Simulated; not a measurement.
CdPbS2: the effect of functional

CdPbS2:

```xyz
4
Lattice="2.0117 1.1615 6.5331 -2.0117 1.1615 6.5331 0.0000 -2.3229 6.5331" Properties=species:S:1:pos:R:3 pbc="T T T"
Pb    0.0000    0.0000    9.7996
Cd    0.0000    0.0000    0.0000
S     0.0000    0.0000    5.0708
S     0.0000    0.0000   14.5285
```

The cell comes from a database or a generator and needn't be the stable form of this composition.

The cell isn't the ideal one: volume scaled by 0.96.

Alike in all runs:

| Property | Result |
| --- | --- |
| Program | unnamed code |
| Task | single point |
| Potentials or basis | all-electron LAPW, scalar-relativistic |
| Cutoff | 190 eV (chosen from the basis error) |
| Basis error allowed | 0.002 eV/atom |
| k mesh | 8 × 8 × 8 |
| Occupations | fermi-dirac, width 0.05 eV |
| Spin | no spin polarisation |

**Question.** One run gave: gap on the mesh 0.73 eV; pressure -3.3 GPa; largest force 0.08 eV/Å. Which functional did it use?
A. r2SCAN
B. LDA
C. PBEsol

**Answer.** B.

```tsv
functional	gap on the mesh (eV)	pressure (GPa)	largest force (eV/Å)
LDA	0.73	-3.3	0.08
PBEsol	0.81	-1.1	0.05
r2SCAN	1.19	1.3	0.01
```

Caveats: spin-orbit coupling is left out, which as a rule narrows the gap of such compounds by several tenths of an eV.

A k mesh can miss the band edges.

Wall times with 4 atoms in the input: PBEsol single point, 13 s; LDA single point, 13 s; r2SCAN single point, 15 s. They ran on 2 threads of Intel Xeon 6975P-C (Granite Rapids). This isn't a like-for-like benchmark. The hosts were shared, so the times are rough. The program was a development build.
